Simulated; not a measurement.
**BrClH3InOSi: single points with varied inputs**

Aim: run BrClH3InOSi under a spread of inputs, and see what each costs and gives.

Program: an electronic-structure code, Gaussian basis. Level of theory: the settings change from run to run. These are calculated values, not measurements.

## Step 1: The geometry

The structure was relaxed beforehand with PBE0-D4 in a triple-zeta def2 set. In takes a core potential in def2 sets; no spin-orbit term is included.

SMILES `[SiH3][O][In]([Cl])[Br]`, 8 atoms, charge 0, spin multiplicity 1.

Atoms are counted from 1 here; the program's logs count them from 0.

Bond lengths: Si1–O2 1.638 Å, Si1–H6 1.487 Å, Si1–H7 1.487 Å, Si1–H8 1.490 Å, O2–In3 1.952 Å, In3–Cl4 2.300 Å, In3–Br5 2.425 Å. Angles: O2–Si1–H6 109.6°, O2–Si1–H7 109.3°, O2–Si1–H8 111.3°, H6–Si1–H7 109.1°, H6–Si1–H8 108.7°, H7–Si1–H8 108.8°, Si1–O2–In3 137.1°, O2–In3–Cl4 118.4°, O2–In3–Br5 118.9°, Cl4–In3–Br5 122.7°.

## Step 2: B2GP-PLYP/def2-mTZVPP

The input, in.yaml:

```yaml
crystal:
  periodic: [false, false, false]
  atoms:
    - {symbol: Si, position_ang: [1.027194, -0.569215, 0.992349]}
    - {symbol: O, position_ang: [0.265612, 0.646106, 0.201355]}
    - {symbol: In, position_ang: [-1.153361, 0.817525, -1.127587]}
    - {symbol: Cl, position_ang: [-2.152328, -1.097524, -1.916489]}
    - {symbol: Br, position_ang: [-1.793072, 3.032392, -1.878630]}
    - {symbol: H, position_ang: [2.459188, -0.605486, 0.592900]}
    - {symbol: H, position_ang: [0.935785, -0.334677, 2.457481]}
    - {symbol: H, position_ang: [0.410981, -1.889110, 0.678620]}
basis:
  gaussian: {orbitals: def2-mTZVPP}
hamiltonian: {xc: {name: B2GP-PLYP}}
```

Command:

```sh
$ dft run in.yaml --threads 4 --pin off --events-out ev --progress --plain --max-ram 10444MiB
```

Log:

```text
Functional definition: B2GP-PLYP
  name "B2GP-PLYP"
  cite "Karton, Tarnopolsky, Lamère, Schatz & Martin, J. Phys. Chem. A 112, 12868 (2008) doi:10.1021/jp801805p"
  cite "Becke, Phys. Rev. A 38, 3098 (1988) doi:10.1103/PhysRevA.38.3098"
  cite "Lee, Yang & Parr, Phys. Rev. B 37, 785 (1988) doi:10.1103/PhysRevB.37.785"
  parameter a = 0.65
  parameter c = 0.36
  exchange = (1 - a)*b88_x + a*exact_x
  correlation = (1 - c)*lyp_c + c*(mp2_os + mp2_ss)
1606 factors; integrals over basis functions are off by at most 1.6e-3 eV
mean field evaluation 1: about -97672.4434 eV, gradient 5.2e1 eV
mean field evaluation 2: about -97672.4440 eV, gradient 5.2e1 eV
mean field evaluation 4: about -97677.2497 eV, gradient 5.4e0 eV
mean field evaluation 8: about -97677.3168 eV, gradient 2.6e-1 eV
mean field evaluation 16: about -97677.3170 eV, gradient 1.3e-4 eV
mean field -97677.31700904 eV, -3589.5751920187 hartree, gradient 1.0e-5 eV, S^2 0.000000; 0 other end points of the search recorded, 0 dependent functions left out
24 core orbitals not correlated: weight in the atoms' cores, before any rotation towards them, 1.000 or more for the frozen orbitals, at most 0.000 for the correlated occupied ones
reference -97677.31715757 eV, -3589.5751974770 hartree; 25, 25 occupied and 116, 116 virtual orbitals, 1606 factors
second order -25.51174609 eV of doubles, -0.00000000 eV of singles
Total energy: -97686.50138616 eV, -3589.9127116525 hartree
```

Run time: 4.8 s. Hardware: 4 threads of Arm Neoverse V1, shared host; peak memory 0.49 GiB.

## Step 3: PBEsol/def2-SVP

Set apart from the defaults: coordinates scaled by 0.92, a point charge of -1.00 e beside it, D4 dispersion.

The input, in.yaml:

```yaml
crystal:
  periodic: [false, false, false]
  atoms:
    - {symbol: Si, position_ang: [0.945018, -0.523678, 0.912961]}
    - {symbol: O, position_ang: [0.244363, 0.594418, 0.185246]}
    - {symbol: In, position_ang: [-1.061092, 0.752123, -1.037380]}
    - {symbol: Cl, position_ang: [-1.980142, -1.009722, -1.763170]}
    - {symbol: Br, position_ang: [-1.649626, 2.789800, -1.728339]}
    - {symbol: H, position_ang: [2.262453, -0.557047, 0.545468]}
    - {symbol: H, position_ang: [0.860922, -0.307903, 2.260883]}
    - {symbol: H, position_ang: [0.378103, -1.737982, 0.624331]}
basis:
  gaussian: {orbitals: def2-SVP, point_charges: [{charge: -1.00, position_ang: [4.904, 0.629, 0.720]}]}
hamiltonian: {xc: {name: PBEsol}, dispersion: d4}
```

The command is unchanged.

Log:

```text
Functional definition: PBEsol
  name "PBEsol"
  cite "Perdew et al., Phys. Rev. Lett. 100, 136406 (2008) doi:10.1103/PhysRevLett.100.136406"
  cite "Perdew, Burke & Ernzerhof, Phys. Rev. Lett. 77, 3865 (1996) doi:10.1103/PhysRevLett.77.3865"
  parent pbesol
  exchange = pbesol_x
  correlation = pbesol_c
1369 factors; their error is unknown
mean field evaluation 1: about -97579.7474 eV, gradient 6.4e1 eV
mean field evaluation 2: about -97482.6108 eV, gradient 1.9e2 eV
mean field evaluation 4: about -97586.7389 eV, gradient 1.8e1 eV
mean field evaluation 8: about -97587.5663 eV, gradient 2.7e-1 eV
mean field evaluation 16: about -97587.4647 eV, gradient 1.9e-4 eV
mean field -97587.46471884 eV, -3586.2731812580 hartree, gradient 4.5e-5 eV, S^2 0.000000; 0 other end points of the search recorded, 0 dependent functions left out
reference -97587.46476597 eV, -3586.2731829901 hartree; 49, 49 occupied and 74, 74 virtual orbitals, 1369 factors
Total energy: -97587.55727854 eV, -3586.2765827644 hartree
```

It took 1.2 s on 4 threads of Arm Neoverse V1, shared host.

## Step 4: revPBE/ANO-RCC-VTZP

Set apart from the defaults: D4 dispersion, the search for lower states set to full.

The input, in.yaml:

```yaml
crystal:
  periodic: [false, false, false]
  atoms:
    - {symbol: Si, position_ang: [1.027194, -0.569215, 0.992349]}
    - {symbol: O, position_ang: [0.265612, 0.646106, 0.201355]}
    - {symbol: In, position_ang: [-1.153361, 0.817525, -1.127587]}
    - {symbol: Cl, position_ang: [-2.152328, -1.097524, -1.916489]}
    - {symbol: Br, position_ang: [-1.793072, 3.032392, -1.878630]}
    - {symbol: H, position_ang: [2.459188, -0.605486, 0.592900]}
    - {symbol: H, position_ang: [0.935785, -0.334677, 2.457481]}
    - {symbol: H, position_ang: [0.410981, -1.889110, 0.678620]}
basis:
  gaussian: {orbitals: ANO-RCC-VTZP}
hamiltonian: {xc: {name: revPBE}, dispersion: d4}
scf: {lower_state_search: full}
output: {forces: true}
```

Same command.

Log, shortened:

```text
Functional definition: revPBE
  name "revPBE"
  cite "Zhang & Yang, Phys. Rev. Lett. 80, 890 (1998) doi:10.1103/PhysRevLett.80.890"
  cite "Perdew, Burke & Ernzerhof, Phys. Rev. Lett. 77, 3865 (1996) doi:10.1103/PhysRevLett.77.3865"
[...]
2089 factors; their error is unknown
[...]
mean field -253494.05732891 eV, -9315.7347823939 hartree, gradient 2.5e-5 eV, S^2 0.000000; 0 other end points of the search recorded, 0 dependent functions left out
[...]
reference -253494.05741956 eV, -9315.7347857255 hartree; 63, 63 occupied and 188, 188 virtual orbitals, 2089 factors
Total energy: -253494.57405518 eV, -9315.7537717343 hartree
Relativity: scalar
Atom 0 at     1.027194    -0.569215     0.992349 Å, force     0.292089    -0.558782     0.312095 eV/Å
Atom 1 at     0.265612     0.646106     0.201355 Å, force     0.083764     0.632169     0.034191 eV/Å
Atom 2 at    -1.153361     0.817525    -1.127587 Å, force    -0.139784     0.075187    -0.135572 eV/Å
Atom 3 at    -2.152328    -1.097524    -1.916489 Å, force    -0.226323    -0.432007    -0.179280 eV/Å
Atom 4 at    -1.793072     3.032392    -1.878630 Å, force    -0.111355     0.401500    -0.131792 eV/Å
Atom 5 at     2.459188    -0.605486     0.592900 Å, force     0.172501     0.003482    -0.048833 eV/Å
Atom 6 at     0.935785    -0.334677     2.457481 Å, force    -0.011322     0.038971     0.175062 eV/Å
Atom 7 at     0.410981    -1.889110     0.678620 Å, force    -0.059570    -0.160519    -0.025870 eV/Å
Dipole moment:     0.004605     0.070891    -0.000102 e Å
```

It took 12 s on 4 threads of Arm Neoverse V1, shared host; peak memory 0.7 GiB.

Largest force 0.704 eV/Å, dipole 0.34 D.

## Step 5: SVWN5/def2-TZVP

Edit in.yaml of step 4 so:

```diff
@@ -12,5 +12,4 @@
 basis:
-  gaussian: {orbitals: ANO-RCC-VTZP}
-hamiltonian: {xc: {name: revPBE}, dispersion: d4}
-scf: {lower_state_search: full}
+  gaussian: {orbitals: def2-TZVP}
+hamiltonian: {xc: {name: SVWN5}}
 output: {forces: true}
```

Launched as before.

Log, shortened:

```text
Functional definition: SVWN5
  name "SVWN5"
  cite "Dirac, Proc. Camb. Phil. Soc. 26, 376 (1930) doi:10.1017/S0305004100016108"
  cite "Slater, Phys. Rev. 81, 385 (1951) doi:10.1103/PhysRev.81.385"
  cite "Vosko, Wilk & Nusair, Can. J. Phys. 58, 1200 (1980) doi:10.1139/p80-159"
[...]
1555 factors; their error is unknown
[...]
mean field -97530.59619646 eV, -3584.1833016074 hartree, gradient 1.2e-5 eV, S^2 0.000000; 0 other end points of the search recorded, 0 dependent functions left out
[...]
reference -97530.59624763 eV, -3584.1833034881 hartree; 49, 49 occupied and 172, 172 virtual orbitals, 1555 factors
Total energy: -97530.59624763 eV, -3584.1833034881 hartree
Atom 0 at     1.027194    -0.569215     0.992349 Å, force    -0.097007    -0.006890    -0.092885 eV/Å
Atom 1 at     0.265612     0.646106     0.201355 Å, force    -0.119089     0.153807    -0.119816 eV/Å
Atom 2 at    -1.153361     0.817525    -1.127587 Å, force    -0.011514     0.003380    -0.011105 eV/Å
Atom 3 at    -2.152328    -1.097524    -1.916489 Å, force     0.093690     0.157645     0.076409 eV/Å
Atom 4 at    -1.793072     3.032392    -1.878630 Å, force     0.072511    -0.230139     0.083709 eV/Å
Atom 5 at     2.459188    -0.605486     0.592900 Å, force     0.155358     0.018083    -0.054983 eV/Å
Atom 6 at     0.935785    -0.334677     2.457481 Å, force    -0.021223     0.053442     0.158126 eV/Å
Atom 7 at     0.410981    -1.889110     0.678620 Å, force    -0.072727    -0.149326    -0.039456 eV/Å
Dipole moment:     0.009876     0.044204     0.006615 e Å
```

It took 1.9 s on 4 threads of Arm Neoverse V1, shared host; peak memory 0.32 GiB.

Largest force 0.255 eV/Å, dipole 0.22 D.

## Step 6: PBE-QIDH/def2-SVPD

Options: unrestricted orbitals.

Edit in.yaml of step 5 so:

```diff
@@ -12,4 +12,5 @@
 basis:
-  gaussian: {orbitals: def2-TZVP}
-hamiltonian: {xc: {name: SVWN5}}
+  gaussian: {orbitals: def2-SVPD}
+magnetization: {spin_polarized: true, initial_magnetization: 0}
+hamiltonian: {xc: {name: PBE-QIDH}}
 output: {forces: true}
```

The command is unchanged.

Log, shortened:

```text
Functional definition: PBE-QIDH
  name "PBE-QIDH"
  cite "Brémond, Sancho-García, Pérez-Jiménez & Adamo, J. Chem. Phys. 141, 031101 (2014) doi:10.1063/1.4890314"
  cite "Perdew, Burke & Ernzerhof, Phys. Rev. Lett. 77, 3865 (1996) doi:10.1103/PhysRevLett.77.3865"
[...]
1752 factors; integrals over basis functions are off by at most 8.3e-4 eV
[...]
mean field -97656.64817558 eV, -3588.8156263988 hartree, gradient 5.1e-6 eV, S^2 0.000000; 0 other end points of the search recorded, 0 dependent functions left out
24 core orbitals not correlated: weight in the atoms' cores, before any rotation towards them, 1.000 or more for the frozen orbitals, at most 0.000 for the correlated occupied ones
reference -97656.64819561 eV, -3588.8156271351 hartree; 25, 25 occupied and 122, 122 virtual orbitals, 1752 factors
second order -23.60559510 eV of doubles, -0.00000000 eV of singles
[...]
Total energy: -97664.51672731 eV, -3589.1047903416 hartree
Atom 0 at     1.027194    -0.569215     0.992349 Å, force     0.458775    -0.631840     0.470031 eV/Å
Atom 1 at     0.265612     0.646106     0.201355 Å, force    -0.195332     0.530366    -0.217772 eV/Å
Atom 2 at    -1.153361     0.817525    -1.127587 Å, force     0.067722     0.256756     0.044512 eV/Å
Atom 3 at    -2.152328    -1.097524    -1.916489 Å, force    -0.223606    -0.395963    -0.179605 eV/Å
Atom 4 at    -1.793072     3.032392    -1.878630 Å, force    -0.077648     0.209182    -0.087238 eV/Å
Atom 5 at     2.459188    -0.605486     0.592900 Å, force    -0.039992     0.002528     0.009455 eV/Å
Atom 6 at     0.935785    -0.334677     2.457481 Å, force     0.003367    -0.005010    -0.039235 eV/Å
Atom 7 at     0.410981    -1.889110     0.678620 Å, force     0.006714     0.033982    -0.000148 eV/Å
Dipole moment:     0.014514     0.050441     0.010096 e Å
```

Wall time 26 s (4 threads of Arm Neoverse V1, shared host); peak memory 1.1 GiB.

Largest force 0.911 eV/Å, dipole 0.26 D, ⟨S²⟩ 0.000.

## Step 7: B2GP-PLYP/def2-SVP

This run has charge +1, multiplicity 2, atoms shaken by 0.15 Å.

The input, in.yaml:

```yaml
crystal:
  periodic: [false, false, false]
  atoms:
    - {symbol: Si, position_ang: [1.097610, -0.247564, 1.031788]}
    - {symbol: O, position_ang: [0.189996, 0.535344, 0.469271]}
    - {symbol: In, position_ang: [-1.067338, 0.690610, -1.117422]}
    - {symbol: Cl, position_ang: [-2.099235, -1.453600, -1.707169]}
    - {symbol: Br, position_ang: [-1.683239, 3.009472, -1.891063]}
    - {symbol: H, position_ang: [2.557066, -0.444556, 0.510111]}
    - {symbol: H, position_ang: [0.708954, -0.247600, 2.428610]}
    - {symbol: H, position_ang: [0.202182, -1.942865, 0.622552]}
basis:
  gaussian: {orbitals: def2-SVP}
total_charge: 1
magnetization: {spin_polarized: true, initial_magnetization: 1}
hamiltonian: {xc: {name: B2GP-PLYP}}
```

Same command.

Log, shortened:

```text
Functional definition: B2GP-PLYP
  name "B2GP-PLYP"
  cite "Karton, Tarnopolsky, Lamère, Schatz & Martin, J. Phys. Chem. A 112, 12868 (2008) doi:10.1021/jp801805p"
  cite "Becke, Phys. Rev. A 38, 3098 (1988) doi:10.1103/PhysRevA.38.3098"
  cite "Lee, Yang & Parr, Phys. Rev. B 37, 785 (1988) doi:10.1103/PhysRevB.37.785"
[...]
1247 factors; integrals over basis functions are off by at most 1.2e-3 eV
[...]
mean field -97645.92920097 eV, -3588.4217113477 hartree, gradient 7.4e-6 eV, S^2 0.755843; 0 other end points of the search recorded, 0 dependent functions left out
24 core orbitals not correlated: weight in the atoms' cores, before any rotation towards them, 1.000 or more for the frozen orbitals, at most 0.000 for the correlated occupied ones
reference -97645.92934012 eV, -3588.4217164612 hartree; 25, 24 occupied and 74, 75 virtual orbitals, 1247 factors
second order -21.95147986 eV of doubles, -0.00000000 eV of singles
Total energy: -97653.83187287 eV, -3588.7121291832 hartree
```

Run time: 5 s. Hardware: 4 threads of Arm Neoverse V1, shared host; peak memory 0.5 GiB.

⟨S²⟩ 0.756.

## Step 8: wB97X/ANO-RCC-VTZP

Set apart from the defaults: multiplicity 3.

The input, in.yaml:

```yaml
crystal:
  periodic: [false, false, false]
  atoms:
    - {symbol: Si, position_ang: [1.027194, -0.569215, 0.992349]}
    - {symbol: O, position_ang: [0.265612, 0.646106, 0.201355]}
    - {symbol: In, position_ang: [-1.153361, 0.817525, -1.127587]}
    - {symbol: Cl, position_ang: [-2.152328, -1.097524, -1.916489]}
    - {symbol: Br, position_ang: [-1.793072, 3.032392, -1.878630]}
    - {symbol: H, position_ang: [2.459188, -0.605486, 0.592900]}
    - {symbol: H, position_ang: [0.935785, -0.334677, 2.457481]}
    - {symbol: H, position_ang: [0.410981, -1.889110, 0.678620]}
basis:
  gaussian: {orbitals: ANO-RCC-VTZP}
magnetization: {spin_polarized: true, initial_magnetization: 2}
hamiltonian: {xc: {name: wB97X}}
output: {forces: true}
```

Same command.

Log, shortened:

```text
Functional definition: wB97X
  name "wB97X"
  cite "Chai & Head-Gordon, J. Chem. Phys. 128, 084106 (2008) doi:10.1063/1.2834918"
  cite "Becke, J. Chem. Phys. 107, 8554 (1997) doi:10.1063/1.475007"
[...]
  # The coefficients of nought are those of the uniform gas.
[...]
      + exact_x_lr(omega)
[...]
      + integral(e_c_pw_opposite_spin*poly(b97_u_opposite, 1, cos1, cos2, cos3, cos4))
1707 factors; integrals over basis functions are off by at most 1.0e-3 eV
426 factors; integrals over basis functions are off by at most 2.0e-5 eV
[...]
mean field -253509.83012882 eV, -9316.3144220995 hartree, gradient 4.7e-6 eV, S^2 2.009219; 6 other end points of the search recorded, 0 dependent functions left out
[...]
reference -253509.83008391 eV, -9316.3144204493 hartree; 64, 62 occupied and 187, 189 virtual orbitals, 1707 factors
Total energy: -253509.83008391 eV, -9316.3144204493 hartree
Relativity: scalar
Atom 0 at     1.027194    -0.569215     0.992349 Å, force     0.007740     0.084491     0.003047 eV/Å
Atom 1 at     0.265612     0.646106     0.201355 Å, force     1.026423    -0.163715     0.958989 eV/Å
Atom 2 at    -1.153361     0.817525    -1.127587 Å, force     0.919646    -2.666709     1.042378 eV/Å
Atom 3 at    -2.152328    -1.097524    -1.916489 Å, force    -0.778695    -1.499041    -0.614224 eV/Å
Atom 4 at    -1.793072     3.032392    -1.878630 Å, force    -1.239216     4.325273    -1.456853 eV/Å
Atom 5 at     2.459188    -0.605486     0.592900 Å, force    -0.020133    -0.046667     0.055127 eV/Å
Atom 6 at     0.935785    -0.334677     2.457481 Å, force     0.044138    -0.061309    -0.016512 eV/Å
Atom 7 at     0.410981    -1.889110     0.678620 Å, force     0.040097     0.027677     0.028048 eV/Å
Dipole moment:    -0.246244     1.069327    -0.304089 e Å
```

Run time: 3.8 min. Hardware: 4 threads of Arm Neoverse V1, shared host; peak memory 2.5 GiB.

Largest force 4.729 eV/Å, dipole 5.47 D, ⟨S²⟩ 2.009.

## Step 9: PBEsol/x2c-TZVPPall

Set apart from the defaults: a point charge of 1.00 e beside it.

Edit in.yaml of step 8 so:

```diff
@@ -12,5 +12,3 @@
 basis:
-  gaussian: {orbitals: ANO-RCC-VTZP}
-magnetization: {spin_polarized: true, initial_magnetization: 2}
-hamiltonian: {xc: {name: wB97X}}
-output: {forces: true}
+  gaussian: {orbitals: x2c-TZVPPall, point_charges: [{charge: 1.00, position_ang: [5.386, 0.705, 0.887]}]}
+hamiltonian: {xc: {name: PBEsol}}
```

The command is unchanged.

Log:

```text
Functional definition: PBEsol
  name "PBEsol"
  cite "Perdew et al., Phys. Rev. Lett. 100, 136406 (2008) doi:10.1103/PhysRevLett.100.136406"
  cite "Perdew, Burke & Ernzerhof, Phys. Rev. Lett. 77, 3865 (1996) doi:10.1103/PhysRevLett.77.3865"
  parent pbesol
  exchange = pbesol_x
  correlation = pbesol_c
1858 factors; their error is unknown
mean field evaluation 1: about -253306.4608 eV, gradient 7.0e1 eV
mean field evaluation 2: about -253177.9948 eV, gradient 2.0e2 eV
mean field evaluation 4: about -253313.5776 eV, gradient 2.6e1 eV
mean field evaluation 8: about -253315.0331 eV, gradient 4.5e-1 eV
mean field evaluation 16: about -253315.0068 eV, gradient 1.5e-4 eV
mean field -253315.00684262 eV, -9309.1547983877 hartree, gradient 5.9e-5 eV, S^2 0.000000; 0 other end points of the search recorded, 0 dependent functions left out
reference -253315.00688933 eV, -9309.1548001044 hartree; 63, 63 occupied and 202, 202 virtual orbitals, 1858 factors
Total energy: -253315.00688933 eV, -9309.1548001044 hartree
Relativity: scalar
```

Run time: 3.5 s. Hardware: 4 threads of Arm Neoverse V1, shared host; peak memory 0.48 GiB.

## Step 10: All runs side by side

| level | charge | multiplicity | geometry | functions | energy (eV) | time |
| --- | --- | --- | --- | --- | --- | --- |
| B2GP-PLYP/def2-mTZVPP | 0 | 1 | relaxed | 165 | -97686.501 | 4.8 s |
| PBEsol/def2-SVP | 0 | 1 | scaled, point charge | 123 | -97587.557 | 1.2 s |
| revPBE/ANO-RCC-VTZP | 0 | 1 | relaxed | 251 | -253494.574 | 12 s |
| SVWN5/def2-TZVP | 0 | 1 | relaxed | 221 | -97530.596 | 1.9 s |
| PBE-QIDH/def2-SVPD | 0 | 1 | relaxed | 171 | -97664.517 | 26 s |
| B2GP-PLYP/def2-SVP | 1 | 2 | shaken | 123 | -97653.832 | 5 s |
| wB97X/ANO-RCC-VTZP | 0 | 3 | relaxed | 251 | -253509.830 | 3.8 min |
| PBEsol/x2c-TZVPPall | 0 | 1 | relaxed, point charge | 265 | -253315.007 | 3.5 s |

## Step 11: What came out

| quantity | value |
| --- | --- |
| runs | 8 |
| quickest | PBEsol/def2-SVP, 1.2 s |
| slowest | wB97X/ANO-RCC-VTZP, 3.8 min |
| spread of total energies, same state and geometry | 155964.0 eV |
| dipole, same state and geometry | 0.22 to 0.34 D |

In words: wB97X/ANO-RCC-VTZP took 181 times as long as PBEsol/def2-SVP. The jobs differ in tasks and options as well as level. Total energies at one charge and spin differ by 155964 eV between levels, so only differences within one level mean anything. Some of these runs are scalar-relativistic and others not, which shifts the totals of all-electron atoms past neon by several eV an atom and more; core potentials, where a basis has them, take the core out of the total altogether. At the PBE0-D4/def2-TZVP geometry and in the same state, the sound runs without point charges leave forces up to 0.91 eV/Å (PBE-QIDH/def2-SVPD).
